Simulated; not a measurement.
# TaN: Si on a Ta site, part 2 of 3

Aim: put Si on a Ta site into a supercell of TaN (Fm-3m host), relax it, and see where its spin, its levels and any extra charge sit.

DFT PBE, scalar-relativistic, plane waves, PAW. Earlier steps stand in the parts before.

## (4) The neutral defect

Input file input.yaml:

```yaml
crystal:
  lattice:
    - [0.0, 6.537, 6.537]
    - [6.537, 0.0, 6.537]
    - [6.537, 6.537, 0.0]
  atoms:
    - { symbol: Si, position: [0.1665917487, 0.1664861983, 0.1666782158], spin: 0.2 }
    - { symbol: Ta, position: [0.1666072424, 0.1740777852, 0.5002184228] }
    - { symbol: Ta, position: [0.1753975582, 0.1719236933, 0.8236776789] }
    - { symbol: Ta, position: [0.1721621295, 0.4950751236, 0.1760622673] }
    - { symbol: Ta, position: [0.1606348895, 0.4850413627, 0.5021138007] }
    - { symbol: Ta, position: [0.1501369439, 0.5075235804, 0.8354112031] }
    - { symbol: Ta, position: [0.1770544154, 0.8250699132, 0.1656797119] }
    - { symbol: Ta, position: [0.1757580003, 0.8348002318, 0.5075190213] }
    - { symbol: Ta, position: [0.1626263643, 0.8286401053, 0.8172290712] }
    - { symbol: Ta, position: [0.506274943, 0.1751436116, 0.1504553937] }
    - { symbol: Ta, position: [0.5009646885, 0.1610375445, 0.5201632948] }
    - { symbol: Ta, position: [0.4999552712, 0.1660416273, 0.8257552452] }
    - { symbol: Ta, position: [0.485382853, 0.5187006256, 0.1621834563] }
    - { symbol: Ta, position: [0.5201247477, 0.4993618962, 0.4856564886] }
    - { symbol: Ta, position: [0.5016399821, 0.4846338257, 0.8483213917] }
    - { symbol: Ta, position: [0.4955761206, 0.8233908499, 0.1721130093] }
    - { symbol: Ta, position: [0.4861263578, 0.8321023871, 0.5019904025] }
    - { symbol: Ta, position: [0.4927690723, 0.8406568368, 0.8417092475] }
    - { symbol: Ta, position: [0.8348477077, 0.1487464136, 0.1748562939] }
    - { symbol: Ta, position: [0.8235070336, 0.1763132472, 0.496252191] }
    - { symbol: Ta, position: [0.8171813216, 0.1608777879, 0.859589666] }
    - { symbol: Ta, position: [0.8257811954, 0.4990669778, 0.176307822] }
    - { symbol: Ta, position: [0.8416813011, 0.4924238533, 0.4927007182] }
    - { symbol: Ta, position: [0.8480185216, 0.5018985446, 0.8309389012] }
    - { symbol: Ta, position: [0.8290511631, 0.8579827476, 0.163055634] }
    - { symbol: Ta, position: [0.8311221393, 0.844924089, 0.4877163347] }
    - { symbol: Ta, position: [0.8581541987, 0.8158958778, 0.8305807687] }
    - { symbol: "N", position: [0.0242666075, -0.005276415, -0.0151311264] }
    - { symbol: "N", position: [0.0236880328, 0.013225211, 0.3199835578], spin: 0.2 }
    - { symbol: "N", position: [-0.01592825, 0.0226003501, 0.6639589732] }
    - { symbol: "N", position: [0.0132831709, 0.3096390889, 0.0243477005], spin: 0.2 }
    - { symbol: "N", position: [0.0237972999, 0.3090583381, 0.3101061762], spin: 0.2 }
    - { symbol: "N", position: [-0.0165370709, 0.3219619991, 0.6839598216] }
    - { symbol: "N", position: [-0.0042210758, 0.6628148982, 0.0244585355] }
    - { symbol: "N", position: [-0.0053343406, 0.6744865439, 0.329385175] }
    - { symbol: "N", position: [0.0081585029, 0.6760829046, 0.6380039851] }
    - { symbol: "N", position: [0.30962589, 0.0239840571, 0.0235885914], spin: 0.2 }
    - { symbol: "N", position: [0.3190337755, 0.0245259324, 0.3089148233], spin: 0.2 }
    - { symbol: "N", position: [0.3304768085, -0.0072317173, 0.6699502158] }
    - { symbol: "N", position: [0.3090770703, 0.3190953768, 0.0138753975], spin: 0.2 }
    - { symbol: "N", position: [0.3560624202, 0.3204415285, 0.3337424738] }
    - { symbol: "N", position: [0.331918502, 0.3562991622, 0.6582218087] }
    - { symbol: "N", position: [0.3241649356, 0.6754918281, -0.016080929] }
    - { symbol: "N", position: [0.3208594599, 0.6565905043, 0.3574331885] }
    - { symbol: "N", position: [0.3468532625, 0.6376245006, 0.6752458855] }
    - { symbol: "N", position: [0.6626546927, -0.0159010945, -0.0034412355] }
    - { symbol: "N", position: [0.6377248453, 0.0078243128, 0.3463065454] }
    - { symbol: "N", position: [0.6845557941, -0.0167595381, 0.6761879796] }
    - { symbol: "N", position: [0.6760003674, 0.3458498099, 0.0071398037] }
    - { symbol: "N", position: [0.658252173, 0.3312823414, 0.3204133863] }
    - { symbol: "N", position: [0.6695916297, 0.3299947754, 0.6752812326] }
    - { symbol: "N", position: [0.6746912973, 0.6674484635, -0.0060704422] }
    - { symbol: "N", position: [0.6755206054, 0.683166306, 0.3244467067] }
    - { symbol: "N", position: [0.6658434843, 0.6658808506, 0.6677405543] }
magnetization:
  spin_polarized: true
basis:
  ecutwfc: 420
  fft_grid_basis: typed
kpoints:
  mp_grid: { grid: [2, 2, 2] }
hamiltonian:
  xc: pbe
  pseudopotentials: { kind: paw }
scf:
  occupations: { method: gaussian, width: 0.05 }
output:
  forces: true
  stress: false
  eigenvalues: true
  bader: true
  write_density: true
  volumetric_format: npy
  populations: true
```

Run with:

```console
$ dft run input.yaml --threads 8 --pin off --max-ram 16384MiB --backend cpu --events-out ev --progress --plain --runs-dir out
```

Log:

```text
Warning: RAYON_NUM_THREADS=8 ignored (pool sized by the plan → 8); use --threads N
Engine: dft, aarch64-unknown-linux-gnu
Pseudopotentials: kind: paw
Pseudopotential: Si, paw, valence charge 4, recommended cutoff 420 eV (normal), Si.paw
Pseudopotential: Ta, paw, valence charge 13, recommended cutoff 420 eV (normal), Ta.paw
Pseudopotential: N, paw, valence charge 5, recommended cutoff 420 eV (normal), N.paw
Functional definition: PBE
  parameter kappa = 0.804
  parameter beta = 0.06672455060314922
  exchange = pbe_x(kappa = kappa, mu = beta*pi^2/3)
  correlation = pbe_c(beta = beta)
Crystal: 54 atoms, lattice volume = 558.683 Å³
Basis set: ecut = 420 eV, 10969 PW (Γ), exchange–correlation on 128×128×128 points (8 copies of the dense FFT grid, shifted against one another)
Bands: 294, of which v1, the nominal top of the filled ones, is band 239 counted from 1 (238 counted from 0)
Symmetry: 1 space group operations
Space group: P1 (ITA 1), of the structure as read, at distance tolerance 8.2e-5 Å
Magnetic group: BNS 1.1 (UNI 1), of the structure as read, at distance tolerance 8.2e-5 Å
k-points: 8
Non-local potential: Si, projectors of the file, l = 0: 2, l = 1: 2, l = 2: 2
Non-local potential: Ta, projectors of the file, l = 0: 3, l = 1: 2, l = 2: 2, l = 3: 1
Non-local potential: N, projectors of the file, l = 0: 2, l = 1: 2, l = 2: 1
PAW form: soft (Blöchl's): semilocal exchange-correlation on the pseudo side does not see the compensation charge
PAW one-centre angular grid: Si, 110 points (default); XC on 64 Gauss nodes
PAW one-centre angular grid: Ta, 590 points (default); XC on 64 Gauss nodes
PAW one-centre angular grid: N, 110 points (default); XC on 64 Gauss nodes
Initial density: superposition of atomic densities (chi_scale 0.1, normalization cell, long waves kept (reshape's long-wave potential 0.20 eV rms))
Starting moments: Σ|m| = 1.4 μB on 7 of 54 sites
Initial wavefunctions: pseudopotential atomic-orbital guess
Functional: x = pbe(κ = 0.804, μ = 0.2195149727645171), c = pbe(β = 0.06672455060314922)
SCF iter   1: F=—  HF=-269278.702207 eV  |F-HF|=—  |Δ(HF+E_count)|=         —  Δρ=3.53e-2 (↑3.53e-2 ↓3.18e-2)  dr2=7.12e1  dr2_m=1.12e-1  M=0.049 μB ∫|m|=0.190 μB  β_m=0.30  ethr=3.10e-3  ⟨swp⟩=5.6  Hψ=17883  notcnv=0  defer=323
Mixer restart at iter 1: flushing history
preconditioner: auto → Kerker (q_TF=auto, 2.657 Å⁻¹)  [metal: Δε(μ)=0.015 eV  Ē_g=9.969 eV  σ=0.050 eV  W_gap=0.17  n_scr=168 (ndim 8)  ℏωp=25.8 eV  f_vac=0.000  D(μ)=14.72/eV (n_scr^D=112)]
spin=Collinear: Kerker preconditioning applied to the charge; magnetization (m = ρ↑ − ρ↓) channel mixes plain (no charge-response kernel on spin).
SCF iter   2: F=—  HF=-269276.671891 eV  |F-HF|=—  |Δ(HF+E_count)|=    2.03e0  Δρ=2.26e-2 (↑2.26e-2 ↓2.10e-2)  dr2=3.21e1  dr2_m=6.13e-2  M=0.021 μB ∫|m|=0.161 μB  β_m=0.54  ethr=3.10e-3  ⟨swp⟩=2.4  Hψ=6720  notcnv=0  defer=764
[... 6 lines left out ...]
SCF iter   9: F=—  HF=-269286.878468 eV  |F-HF|=—  |Δ(HF+E_count)|=   6.44e-5  Δρ=9.36e-6 (↑9.28e-6 ↓9.36e-6)  dr2=2.89e-6  dr2_m=1.38e-9  M=0.000 μB ∫|m|=0.000 μB  β_m=0.90  ethr=7.80e-9  ⟨swp⟩=2.0  Hψ=6842  notcnv=0  defer=794
SCF iter  10: F=—  HF=-269286.878468 eV  |F-HF|=—  |Δ(HF+E_count)|=   2.50e-7  Δρ=3.85e-6 (↑3.85e-6 ↓3.75e-6)  dr2=5.95e-7  dr2_m=1.19e-10  M=0.000 μB ∫|m|=0.000 μB  β_m=0.90  ethr=6.07e-10  ⟨swp⟩=2.0  Hψ=6859  notcnv=0  defer=794
SCF iter  11: F=-269286.878468 eV  HF=-269286.878468 eV  |F-HF|=7.91e-8  |Δ(HF+E_count)|=   6.41e-8  Δρ=1.37e-6 (↑1.32e-6 ↓1.37e-6)  dr2=9.13e-8  dr2_m=8.54e-12  M=0.000 μB ∫|m|=0.000 μB  ethr=2.10e-11  ⟨swp⟩=10.8  Hψ=24565  notcnv=0
SCF 1 converged in 11 iterations: F = -269286.878468 eV  dr2 = 9.13e-8
WARN: the starting moments were not kept: the SCF closed with an absolute magnetisation of 1.0e-5 μB, where they sum to 1.4 μB in size (7 sites). That is at most 0.1 of that sum. Measured as dr2_m measures the in/out step, that magnetisation stands 1.8e-12 eV from none, at or under the dr2_threshold of 1.0e-7 eV: it is no larger than a step whose dr2_m would equal this threshold. The system may hold no moment; this SCF shows only that its start led to no more than that. To try another start: raise the starting moments (crystal.atoms[].spin, magnetization.per_species, magnetization.initial_magnetization, or on a non-collinear deck that types none of these the spinor_matrix: blocks that start its atoms; where the total moment is fixed, keep their sum and leave initial_magnetization as it is; typed ones take the place of any that the run laid by itself, positive ones on a crystal's lanthanoids without a Hubbard term where scf.initial_density.shell_occupations: [] is typed) or, if the notice of its spin-set hold's release reads "site moments contracting" or "site moments show no strong build", lengthen the hold (scf.mixing.spin_hold: { on: { confirm: 4 } }). Each may lead to a state that holds a moment. A second SCF, from the converged charge density, with the starting moments and any scf.initial_density.shell_occupations laid on it anew, would have followed, and was not run: the deck does not ask for one (magnetization.retry_lost_moments is false, the default). To let it run, set magnetization.retry_lost_moments: true and run the deck again, where that key's refused combinations let it; where memory then withholds it, that run's warning says so.
SCF converged after 11 iterations
Magnetization: 0.0000 μB (238.5000 up, 238.5000 down)
Absolute magnetization: 0.0000 μB (∫|ρ↑−ρ↓|, with the PAW one-centre terms)
Spin contamination: 0.0000 ħ² per cell (⟨S²⟩ above its minimum at these occupations)
Per-site moments (μB) at R_I (Å): [(5.647926690415835e-8, 0.7701031165035818), (1.1571181174590437e-8, 0.8992744998271851), (3.7702618298845804e-8, 0.8868155996950271), (3.428004210806413e-8, 0.885797221666797), (-7.77521837838406e-8, 0.8888137440125257), (4.2900664096906174e-8, 0.8894832191190083), (1.9532572790900652e-8, 0.898355881604726), (4.964254095592847e-8, 0.8888566838150571), (-6.598172540575265e-8, 0.8861142580351632), (3.436048234015485e-8, 0.8906094616017961), (-6.024327293056323e-8, 0.8887110957174549), (1.8905145112758455e-8, 0.9012136121070791), (-5.704634259556468e-8, 0.8906492926631764), (-8.38249023055473e-8, 0.8901711395511099), (-5.131720344466245e-9, 0.8844264315723496), (3.665529554849785e-8, 0.885081994192779), (-4.8145967556069486e-8, 0.884344563136008), (4.375458976760073e-8, 0.9027477025939762), (2.152439998843518e-8, 0.8888013750390669), (3.7831636966814775e-8, 0.8861847538848061), (-5.562125428188728e-8, 0.8839764520480106), (4.547116948384445e-9, 0.9005374491641431), (1.8048541829730412e-9, 0.9031151747457802), (-6.319557951848699e-8, 0.886375647338228), (-4.8757895386269525e-8, 0.8863850454994623), (-8.65984375763282e-9, 0.8843262169139442), (-4.61467551839467e-8, 0.8852822708901206), (2.2774409687259818e-7, 0.8868155996950271), (-1.99399748280551e-7, 0.7991042215260448), (2.1666767212818954e-7, 0.8861847538848061), (-1.9299354375462888e-7, 0.7976678125224448), (-2.0482202507917888e-7, 0.7712049701435685), (1.9940317513014953e-7, 0.8839764520480106), (2.1314140964332403e-7, 0.885797221666797), (1.6522127377918215e-7, 0.8868351931488111), (1.681372537275847e-7, 0.8843262169139442), (-2.0397616953295554e-7, 0.7701031165035818), (-1.8410311122458967e-7, 0.7951074919375863), (1.8003762602234947e-7, 0.8868680105239128), (-1.9481087578462926e-7, 0.7962123932799233), (1.9941659150178406e-7, 0.8906094616017961), (1.968189250505734e-7, 0.8894832191190083), (1.8793678714266035e-7, 0.8861142580351632), (2.0821119043218047e-7, 0.8898449425040966), (1.7297894504723616e-7, 0.8857551664389037), (2.1727734045223445e-7, 0.885081994192779), (1.716240434056315e-7, 0.884344563136008), (1.9201555169483807e-7, 0.8852822708901206), (1.7761475355042898e-7, 0.886375647338228), (2.0116886387695407e-7, 0.8888013750390669), (1.6646006146972808e-7, 0.8844264315723496), (1.8603997536254136e-7, 0.8866001917180731), (1.9037069102706066e-7, 0.8863850454994623), (2.385046939788279e-7, 0.9293230583371576)]
Free energy (F): -269286.878468 eV
Harris-Foulkes:  -269286.878468 eV  (|F-HF|=7.91e-8)
Internal energy: -269286.865884 eV  (E = F + TS)
E sigma→0 (E₀):  -269286.872176 eV
Entropy (-TS):   -0.012584 eV (-0.233 meV/atom)
Fermi energy:    21.469434 eV
--- Per-component energies (eV) ---
  E_band       = -933.233907
  E_kinetic    = 13255.328220
  E_local      = -15334.762114  (includes V_loc(G=0)·N_el)
  E_nonlocal   = 1639.273886
  E_hartree    = 5243.009562
  E_xc         = -7417.121241
  E_vxc        = -7496.648126  (∫ρ·V_xc dr)
  E_paw        = -222280.631360  (= ΣΔE_a)
  E_vpaw       = -3482.450211  (= ΣTr[D̂ρ^β])
  E_aug_tail   = 0.006433  (compensation charges beyond the density's cutoff)
  E_ewald      = -44391.969270
  E_smearing   = -0.012584  (= −TS)
  E_closure    = 0.000000  (closes the sum)
  Σ components = -269286.878468   (vs F -269286.878468, Δ=0.00e0)
--- Forces (eV/Å), atoms counted from 1 ---
  atom   1  Si     0.02167061    -0.01079842    -0.01948760
  atom   2  Ta    -0.00280083    -0.01273324     0.00242487
  atom   3  Ta     0.01470293     0.01306843    -0.01366874
  atom   4  Ta    -0.00091618    -0.00200832    -0.01218820
  atom   5  Ta    -0.00063662    -0.00241603     0.00892889
  atom   6  Ta    -0.02102221    -0.00300610    -0.01520145
  atom   7  Ta     0.02045396     0.01626377    -0.01775426
  atom   8  Ta    -0.02780448    -0.02482284     0.01033744
  atom   9  Ta     0.03147561     0.01519653     0.01945402
  atom  10  Ta     0.00045335    -0.00517731     0.01046727
  atom  11  Ta     0.00133778     0.00758842     0.00659307
  atom  12  Ta    -0.01990435     0.02028271    -0.00433364
  atom  13  Ta    -0.02048765     0.00370746     0.00148784
  atom  14  Ta     0.03286462    -0.00618513    -0.00456689
  atom  15  Ta     0.02782049    -0.01142364     0.01124943
  atom  16  Ta    -0.00989496     0.00951612    -0.00627437
  atom  17  Ta     0.00202714    -0.00958469    -0.01332505
  atom  18  Ta    -0.00422605    -0.01472867     0.00795886
  atom  19  Ta     0.02464630     0.01158718     0.02439837
  atom  20  Ta    -0.01700547    -0.00587225    -0.01325676
  atom  21  Ta    -0.00229720    -0.00180635    -0.00954594
  atom  22  Ta     0.02348071    -0.01386738     0.00657736
  atom  23  Ta    -0.01150586    -0.02430937     0.00471783
  atom  24  Ta     0.00992702     0.00484776    -0.01399575
  atom  25  Ta    -0.00627403     0.02141067    -0.01371356
  atom  26  Ta    -0.01351015    -0.02707256     0.03128395
  atom  27  Ta    -0.00468070    -0.00348201     0.00444630
  atom  28  N      0.01593567    -0.00156699    -0.00953618
  atom  29  N      0.00465709     0.00469981     0.00112856
  atom  30  N     -0.02020360     0.01450466    -0.00088332
  atom  31  N     -0.00862826     0.00863086    -0.00940848
  atom  32  N      0.01429252     0.00476281     0.01978192
  atom  33  N      0.00486705     0.01358270     0.01329140
  atom  34  N     -0.00560424    -0.00602796     0.01066044
  atom  35  N      0.00881380    -0.00162720    -0.01296986
  atom  36  N      0.01002772    -0.01130030     0.00048768
  atom  37  N     -0.02203953     0.00551769    -0.00847602
  atom  38  N     -0.00660746     0.01681840    -0.00100646
  atom  39  N     -0.01311242     0.00052055    -0.00206624
  atom  40  N     -0.00597795    -0.00143845    -0.00346758
  atom  41  N     -0.02571488     0.00466016    -0.00608081
  atom  42  N      0.00084637    -0.00201043     0.00638929
  atom  43  N     -0.00593555    -0.02028910     0.00287306
  atom  44  N      0.00882603    -0.01607857     0.00496412
  atom  45  N      0.00984895     0.00452679    -0.00037259
  atom  46  N      0.00254747     0.01798867     0.00061863
  atom  47  N     -0.02169268     0.00362183    -0.00935935
  atom  48  N      0.01222213    -0.00298010    -0.01897766
  atom  49  N     -0.00334943     0.01624188     0.00123824
  atom  50  N      0.00890305     0.00129420     0.00208354
  atom  51  N     -0.00502455    -0.00997175    -0.00260685
  atom  52  N      0.00627632    -0.00966816     0.00893089
  atom  53  N     -0.01526744     0.02159753     0.02444806
  atom  54  N      0.00319604    -0.00019181    -0.00471119
  max |Σ_I F_I| component: 1.35e-5 eV/Å
--- Band table (eV; the first three rows and the last of 16) ---
[... 4 lines left out ...]
--- Löwdin populations: 54 sites ---
  site symbol       q [e]    m [muB]
     0     Si      2.7722     0.0000
     1     Ta     12.2071    -0.0000
     2     Ta     12.2189     0.0000
     3     Ta     12.2217     0.0000
     4     Ta     12.2299    -0.0000
     5     Ta     12.2261     0.0000
     6     Ta     12.2037     0.0000
     7     Ta     12.2245     0.0000
     8     Ta     12.2170    -0.0000
     9     Ta     12.2298     0.0000
    10     Ta     12.2287    -0.0000
    11     Ta     12.2087     0.0000
    12     Ta     12.2254    -0.0000
    13     Ta     12.2285    -0.0000
    14     Ta     12.2002    -0.0000
    15     Ta     12.2233     0.0000
    16     Ta     12.2056    -0.0000
    17     Ta     12.2535     0.0000
    18     Ta     12.2227     0.0000
    19     Ta     12.2176     0.0000
    20     Ta     12.2136    -0.0000
    21     Ta     12.2057    -0.0000
    22     Ta     12.2573    -0.0000
    23     Ta     12.2081    -0.0000
    24     Ta     12.2181    -0.0000
    25     Ta     12.2040    -0.0000
    26     Ta     12.2137    -0.0000
    27      N      5.7197     0.0000
    28      N      5.7844    -0.0000
    29      N      5.7202     0.0000
    30      N      5.7806    -0.0000
    31      N      5.7499    -0.0000
    32      N      5.6918     0.0000
    33      N      5.7192     0.0000
    34      N      5.6978     0.0000
    35      N      5.6913     0.0000
    36      N      5.7502    -0.0000
    37      N      5.7759    -0.0000
    38      N      5.6969     0.0000
    39      N      5.7760    -0.0000
    40      N      5.7024     0.0000
    41      N      5.7012     0.0000
    42      N      5.6934     0.0000
    43      N      5.7021     0.0000
    44      N      5.6941     0.0000
    45      N      5.7195     0.0000
    46      N      5.6926     0.0000
    47      N      5.6952     0.0000
    48      N      5.6947     0.0000
    49      N      5.7012     0.0000
    50      N      5.6973     0.0000
    51      N      5.6982     0.0000
    52      N      5.6942     0.0000
    53      N      5.7547     0.0000
  spilling = 0.004444 (of n_electrons = 477.000000)
--- Bader charges: 54 sites ---
  site symbol  charge [e]  shift [e]    m [muB]
     0     Si      2.9923     0.0167     0.0000
     1     Ta      1.8047     0.0010     0.0000
     2     Ta      1.7793     0.0010     0.0000
     3     Ta      1.7745     0.0010     0.0000
     4     Ta      1.7595     0.0008     0.0000
     5     Ta      1.7242     0.0012     0.0000
     6     Ta      1.8047     0.0010     0.0000
     7     Ta      1.7229     0.0012     0.0000
     8     Ta      1.7603     0.0006     0.0000
     9     Ta      1.7158     0.0013     0.0000
    10     Ta      1.7598     0.0007     0.0000
    11     Ta      1.7992     0.0010     0.0000
    12     Ta      1.7667     0.0007     0.0000
    13     Ta      1.7597     0.0008     0.0000
    14     Ta      1.8037     0.0010     0.0000
    15     Ta      1.7706     0.0011     0.0000
    16     Ta      1.7980     0.0011     0.0000
    17     Ta      1.6988     0.0019     0.0000
    18     Ta      1.7292     0.0012     0.0000
    19     Ta      1.7776     0.0010     0.0000
    20     Ta      1.7663     0.0005     0.0000
    21     Ta      1.8042     0.0010     0.0000
    22     Ta      1.6941     0.0019     0.0000
    23     Ta      1.7904     0.0011     0.0000
    24     Ta      1.7591     0.0006     0.0000
    25     Ta      1.8055     0.0011     0.0000
    26     Ta      1.7689     0.0005     0.0000
    27      N     -1.7767     0.0009     0.0000
    28      N     -1.8791     0.0047     0.0000
    29      N     -1.7777     0.0009     0.0000
    30      N     -1.8799     0.0046     0.0000
    31      N     -1.8966     0.0045     0.0000
    32      N     -1.8077     0.0005     0.0000
    33      N     -1.7783     0.0009     0.0000
    34      N     -1.8103     0.0006     0.0000
    35      N     -1.7793     0.0005     0.0000
    36      N     -1.8974     0.0045     0.0000
    37      N     -1.8810     0.0046     0.0000
    38      N     -1.8082     0.0006     0.0000
    39      N     -1.8809     0.0045     0.0000
    40      N     -1.7861     0.0007     0.0000
    41      N     -1.7837     0.0007     0.0000
    42      N     -1.8071     0.0005     0.0000
    43      N     -1.7824     0.0007     0.0000
    44      N     -1.7776     0.0005     0.0000
    45      N     -1.7784     0.0009     0.0000
    46      N     -1.7816     0.0005     0.0000
    47      N     -1.8081     0.0006     0.0000
    48      N     -1.7758     0.0006     0.0000
    49      N     -1.7833     0.0007     0.0000
    50      N     -1.8064     0.0006     0.0000
    51      N     -1.8080     0.0006     0.0000
    52      N     -1.8092     0.0006     0.0000
    53      N     -1.7492     0.0025     0.0000
  estimated error of the sums over rays = 7.4e-4 e
```

It took 2.8 min on 8 threads of Arm Neoverse V1, shared host; peak memory 6.2 GiB.

Density of the defect cell less that of the perfect one in a lattice plane of the grid's cell (edges 9.24 and 9.24 Å, at 0.161 of the third edge), which holds Si and Ta.

Ten even steps from '0' (-4.23 e/Å³) to '9' (1.52 e/Å³):
```
776677777776777778998777
776667777776667778988877
776777777777766777877767
777677877778777777766656
777778877777887777775456
777777777777777777777777
777777777777777777777777
777777777789987777776777
776777777777798777777677
776777777766878777877767
777667777775566777787767
777776777777656777777777
777777777777777777777777
777777777777777777777777
764246777765677777777777
773001677766767777777777
775100367777777777777767
777521367777888777777767
777776677777788777777777
777777777777777777777777
```
Columns run along the first of these edges and rows up along the second, over one cell in 24 and 20 even steps from the bottom left corner. Atoms in the plane (fractional): Si at (0.17, 0.17), Ta at (0.17, 0.50), Ta at (0.18, 0.82), Ta at (0.51, 0.15), Ta at (0.50, 0.52), Ta at (0.50, 0.83), Ta at (0.83, 0.17), Ta at (0.82, 0.50), Ta at (0.82, 0.86).

(Part 2 of 3 ends here.)
